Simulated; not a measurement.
# CaHBr: optics inputs, tried as typed, part 2 of 2

Which of these optics inputs for CaHBr end well? Each is run as it stands.

Plane waves, PAW; the settings change from run to run, as each input shows. The steps go on from the part before.

## 4. Run 3

input.yaml reads:

```yaml
crystal:
  lattice:
    - [3.8341509494, 0.0, 0.0]
    - [0.0, 3.8341509494, 0.0]
    - [0.0, 0.0, 7.8667847582]
  atoms:
    - { symbol: Ca, position: [0.0, 0.5, 0.1637715824] }
    - { symbol: Ca, position: [0.5, 0.0, 0.8362284176] }
    - { symbol: H, position: [0.0, 0.0, 0.0] }
    - { symbol: H, position: [0.5, 0.5, 0.0] }
    - { symbol: Br, position: [0.0, 0.5, 0.6699186259] }
    - { symbol: Br, position: [0.5, 0.0, 0.3300813741] }
kpoints:
  mp_grid: { grid: [6, 6, 4] }
hamiltonian:
  xc: r2scan
scf:
  occupations: { method: fixed }
output:
  optics:
    e_range: [0, 6]
    de: 0.1
    sigma: 0.25
    scissors: 1.0
    scheme: gaussian
    bands: scf
```

The run is started by

```sh
> dft run input.yaml --threads 2 --pin off --max-ram 20275MiB --backend cpu --events-out ev --progress --plain --runs-dir out
```

Output:

```text
Engine: dft, x86_64-unknown-linux-gnu
Pseudopotentials: kind: paw
Pseudopotential: Ca, paw, valence charge 10, recommended cutoff 500 eV (meta_gga), Ca.paw
Pseudopotential: H, paw, valence charge 1, recommended cutoff 500 eV (meta_gga), H.paw
Pseudopotential: Br, paw, valence charge 7, recommended cutoff 500 eV (meta_gga), Br.paw
Functional definition: r2SCAN
  parameter k0 = 0.174
  parameter k1 = 0.065
  parameter a1 = 4.9479
  exchange = r2scan_x(k0 = k0, k1 = k1, a1 = a1)
  correlation = r2scan_c
Crystal: 6 atoms, lattice volume = 115.647 Å³
Basis set: ecut = 500 eV, 2933 PW (Γ), exchange–correlation on 120×120×240 points (64 copies of the dense FFT grid, shifted against one another)
Bands: 24, of which v1, the nominal top of the filled ones, is band 18 counted from 1 (17 counted from 0)
Symmetry: 16 space group operations
Space group: P4/nmm (ITA 129), of the structure as read, at distance tolerance 4.9e-5 Å
k-points: 30 of 144
Non-local potential: Ca, projectors of the file, l = 0: 3, l = 1: 2, l = 2: 2
Non-local potential: H, projectors of the file, l = 0: 2, l = 1: 1
Non-local potential: Br, projectors of the file, l = 0: 2, l = 1: 2, l = 2: 2
PAW form: soft (Blöchl's): semilocal exchange-correlation on the pseudo side does not see the compensation charge
PAW frozen core: Ca, regenerated for the run's functional (the file was generated under x = pbe(κ = 0.804, μ = 0.2195149727645171), c = pbe(β = 0.06672455060314922))
PAW frozen core: Br, regenerated for the run's functional (the file was generated under x = pbe(κ = 0.804, μ = 0.2195149727645171), c = pbe(β = 0.06672455060314922))
PAW one-centre angular grid: Ca, 302 points (default); XC on 160 Gauss nodes
PAW one-centre angular grid: H, 302 points (default); XC on 160 Gauss nodes
PAW one-centre angular grid: Br, 302 points (default); XC on 160 Gauss nodes
Initial density: superposition of atomic densities (neutral atoms: chi_scale 0, normalization atom), corrected by the library's trained network
Initial wavefunctions: pseudopotential atomic-orbital guess
Functional: x = r2scan, c = r2scan; τ floored in thin density (d = 2e-4 eV/Å³)
SCF iter   1: F=—  HF=-9270.047307 eV  |F-HF|=—  |Δ(HF+E_count)|=         —  Δρ=4.92e-3  dr2=3.63e-2  dr2_τ=1.53e-2  ethr=1.77e-3  ⟨swp⟩=5.0  Hψ=3008  notcnv=0  defer=116
preconditioner: auto → none  [insulator: Δε(μ)=4.555 eV  Ē_g=10.421 eV  n_scr=16 (ndim 8)  ℏωp=15.4 eV  f_vac=0.000  ε∞_Penn≈3.2]
SCF iter   2: F=—  HF=-9270.139274 eV  |F-HF|=—  |Δ(HF+E_count)|=   9.20e-2  Δρ=1.91e-3  dr2=4.06e-3  dr2_τ=5.08e-4  ethr=1.01e-4  ⟨swp⟩=3.1  Hψ=1582  notcnv=0  defer=120
SCF iter   3: F=—  HF=-9270.139655 eV  |F-HF|=—  |Δ(HF+E_count)|=   3.81e-4  Δρ=7.99e-4  dr2=9.30e-4  dr2_τ=4.56e-5  ethr=1.13e-5  ⟨swp⟩=3.0  Hψ=1029  notcnv=0  defer=120
SCF iter   4: F=—  HF=-9270.139719 eV  |F-HF|=—  |Δ(HF+E_count)|=   6.36e-5  Δρ=3.42e-4  dr2=8.29e-5  dr2_τ=1.29e-5  ethr=2.58e-6  ⟨swp⟩=2.3  Hψ=1048  notcnv=0  defer=120
SCF iter   5: F=—  HF=-9270.139761 eV  |F-HF|=—  |Δ(HF+E_count)|=   4.25e-5  Δρ=9.50e-5  dr2=3.89e-6  dr2_τ=8.00e-7  ethr=2.30e-7  ⟨swp⟩=2.3  Hψ=1012  notcnv=0  defer=117
SCF iter   6: F=—  HF=-9270.139765 eV  |F-HF|=—  |Δ(HF+E_count)|=   4.12e-6  Δρ=1.26e-5  dr2=7.08e-8  dr2_τ=1.55e-8  ethr=1.08e-8  ⟨swp⟩=2.7  Hψ=1194  notcnv=0  defer=94
SCF iter   7: F=—  HF=-9270.139766 eV  |F-HF|=—  |Δ(HF+E_count)|=   1.01e-6  Δρ=2.29e-6  dr2=3.12e-9  dr2_τ=8.07e-10  ethr=1.97e-10  ⟨swp⟩=2.0  Hψ=1197  notcnv=0  defer=80
SCF iter   8: F=—  HF=-9270.139766 eV  |F-HF|=—  |Δ(HF+E_count)|=  4.49e-10  Δρ=4.48e-7  dr2=1.08e-10  dr2_τ=2.25e-11  ethr=8.67e-12  ⟨swp⟩=2.0  Hψ=1151  notcnv=0  defer=80
SCF iter   9: F=—  HF=-9270.139766 eV  |F-HF|=—  |Δ(HF+E_count)|=  6.37e-11  Δρ=9.45e-8  dr2=1.12e-11  dr2_τ=3.47e-13  ethr=1.00e-12  ⟨swp⟩=12.2  Hψ=4400  notcnv=0
SCF iter  10: F=-9270.139766 eV  HF=-9270.139766 eV  |F-HF|=0.00e0  |Δ(HF+E_count)|=  3.64e-12  Δρ=1.72e-8  dr2=3.15e-13  dr2_τ=2.34e-14  ethr=1.00e-12  ⟨swp⟩=2.0  Hψ=1380  notcnv=0
SCF 1 converged in 10 iterations: F = -9270.139766 eV  dr2 = 3.15e-13
Optics k sum: 0 of 30 k-points
[...]
SCF converged after 10 iterations
Free energy (F): -9270.139766 eV
Harris-Foulkes:  -9270.139766 eV  (|F-HF|=0.00e0)
Internal energy: -9270.139766 eV  (E = F + TS)
E sigma→0 (E₀):  -9270.139766 eV
Fermi energy:    4.180097 eV
--- Per-component energies (eV) ---
  E_band       = -342.532304
  E_kinetic    = 854.276129
  E_local      = -1974.330447  (includes V_loc(G=0)·N_el)
  E_nonlocal   = 268.855664
  E_hartree    = 632.003206
  E_xc         = -796.636627
  E_vxc        = -645.959612  (∫ρ·V_xc dr)
  E_paw        = -6268.812133  (= ΣΔE_a)
  E_vpaw       = -144.951278  (= ΣTr[D̂ρ^β])
  E_aug_tail   = -0.000890  (compensation charges beyond the density's cutoff)
  E_vtau       = 35.571705  (kinetic-family band-sum trace: ∫τ·v_τ [+ j·A + Jᵃ·Aᵃ] dr)
  E_ewald      = -1984.736950
  E_core_change = -0.757718  (= ΣΔE_core)
  E_smearing   = -0.000000  (= −TS)
  E_closure    = 0.000000  (closes the sum)
  Σ components = -9270.139766   (vs F -9270.139766, Δ=0.00e0)
--- Band table (eV; the first three rows and the last of 30) ---
  k-point 0: bands = ["-36.2981", "-36.2801", "-16.5373", "-16.4202", "-16.3924", "-16.3924", "-16.3476", "-16.3476", "-10.1582", "-9.7915", "0.1890", "2.6980", "2.8445", "2.8445", "2.9744", "3.3060", "3.3060", "3.9894", "8.7513", "9.3444", "10.0923", "10.0923", "10.8179", "10.8541"]
  k-point 1: bands = ["-36.2981", "-36.2801", "-16.5359", "-16.4218", "-16.3924", "-16.3924", "-16.3477", "-16.3477", "-10.1453", "-9.8047", "0.3152", "1.9176", "2.8378", "2.8378", "3.3138", "3.3138", "3.7585", "3.9916", "8.6865", "9.4203", "10.0875", "10.0875", "10.2364", "10.8798"]
  k-point 2: bands = ["-36.2981", "-36.2801", "-16.5345", "-16.4235", "-16.3923", "-16.3923", "-16.3477", "-16.3477", "-10.1315", "-9.8189", "0.5045", "1.4503", "2.8314", "2.8314", "3.3215", "3.3215", "3.9939", "4.1801", "8.6273", "9.3553", "10.0829", "10.0829", "10.1933", "10.6180"]
  k-point 29: bands = ["-36.2755", "-36.2755", "-16.5143", "-16.5143", "-16.4372", "-16.4372", "-16.4252", "-16.4252", "-9.6161", "-9.6161", "1.2032", "1.2032", "1.8617", "1.8617", "2.4705", "2.4705", "3.1117", "3.1117", "9.6604", "9.6604", "10.5276", "10.5276", "12.0653", "12.0653"]
```

It took 23 s on 2 threads of AMD EPYC 7R13 (Zen 3), shared host; peak memory 0.94 GiB.

optics.tsv begins:

```
# eps_inf(xx yy zz) = 2.443926 2.443926 2.441501
# eps_inf_bands = summed_by_request
# eps_inf_summed_bands(xx yy zz) = 2.443926 2.443926 2.441501
# eps2_relative_error = 0.0035
# eps_inf_relative_error = 0.0037
# f_sum_n_eff(xx yy zz) = 10.595795 10.595795 10.298734 of n_electrons = 36.000000
# n_bands = 24
# valid_up_to_ev = 6.687905
# least_direct_gap_ev = 4.447154e0 at k(fractional) = 0.000000 0.000000 -0.500000, k_point = 2, channel = 0, bands = 17 18 (counted from 0)
```

The dielectric function from optics.tsv (yy equals xx), one row in 2:

```tsv
E (eV)	ε₂ xx	ε₂ zz	ε₁ xx	ε₁ zz
3.60	0.00	0.00	2.84	2.92
3.80	0.00	0.00	2.90	3.00
4.00	0.00	0.00	2.97	3.09
4.20	0.00	0.00	3.05	3.20
4.40	0.00	0.00	3.14	3.32
4.60	0.00	0.00	3.24	3.48
4.80	0.00	0.00	3.37	3.67
5.00	0.00	0.00	3.52	3.92
5.20	0.00	0.00	3.71	4.27
5.40	0.00	0.06	3.95	4.78
5.60	0.01	0.37	4.27	5.49
5.80	0.05	0.96	4.74	6.19
6.00	0.29	1.87	5.40	7.08
```

## 5. Summary

The summary covers parts 1 to 2.

| run | settings | ended | result | time |
| --- | --- | --- | --- | --- |
| 1 | r2SCAN, 4×4×2, fermi-dirac width 0.25 eV, scissors 0.3 eV | converged | ε∞ 2.60 (xx, yy), 2.61 (zz); tallest peak of ε₂: not reached: the spectrum is complete only to 4.2 eV | 20 s |
| 2 | r2SCAN, 6×6×4, fermi-dirac width 0.25 eV, scissors 0 eV | converged | ε∞ 2.66 (xx, yy), 2.67 (zz); tallest peak of ε₂: not reached: the spectrum is complete only to 3.8 eV | 23 s |
| 3 | r2SCAN, 6×6×4, gaussian width 0.25 eV, scissors 1 eV | converged | ε∞ 2.44; tallest peak of ε₂: no peak (range ends at 6.0 eV) | 23 s |

3 converged. Among the runs without a faulty setting ε∞ spans 2.44 (r2SCAN, scissors 1 eV) to 2.66 (r2SCAN, scissors 0 eV); the larger shift screens less. These numbers test the settings; they aren't properties of the solid.
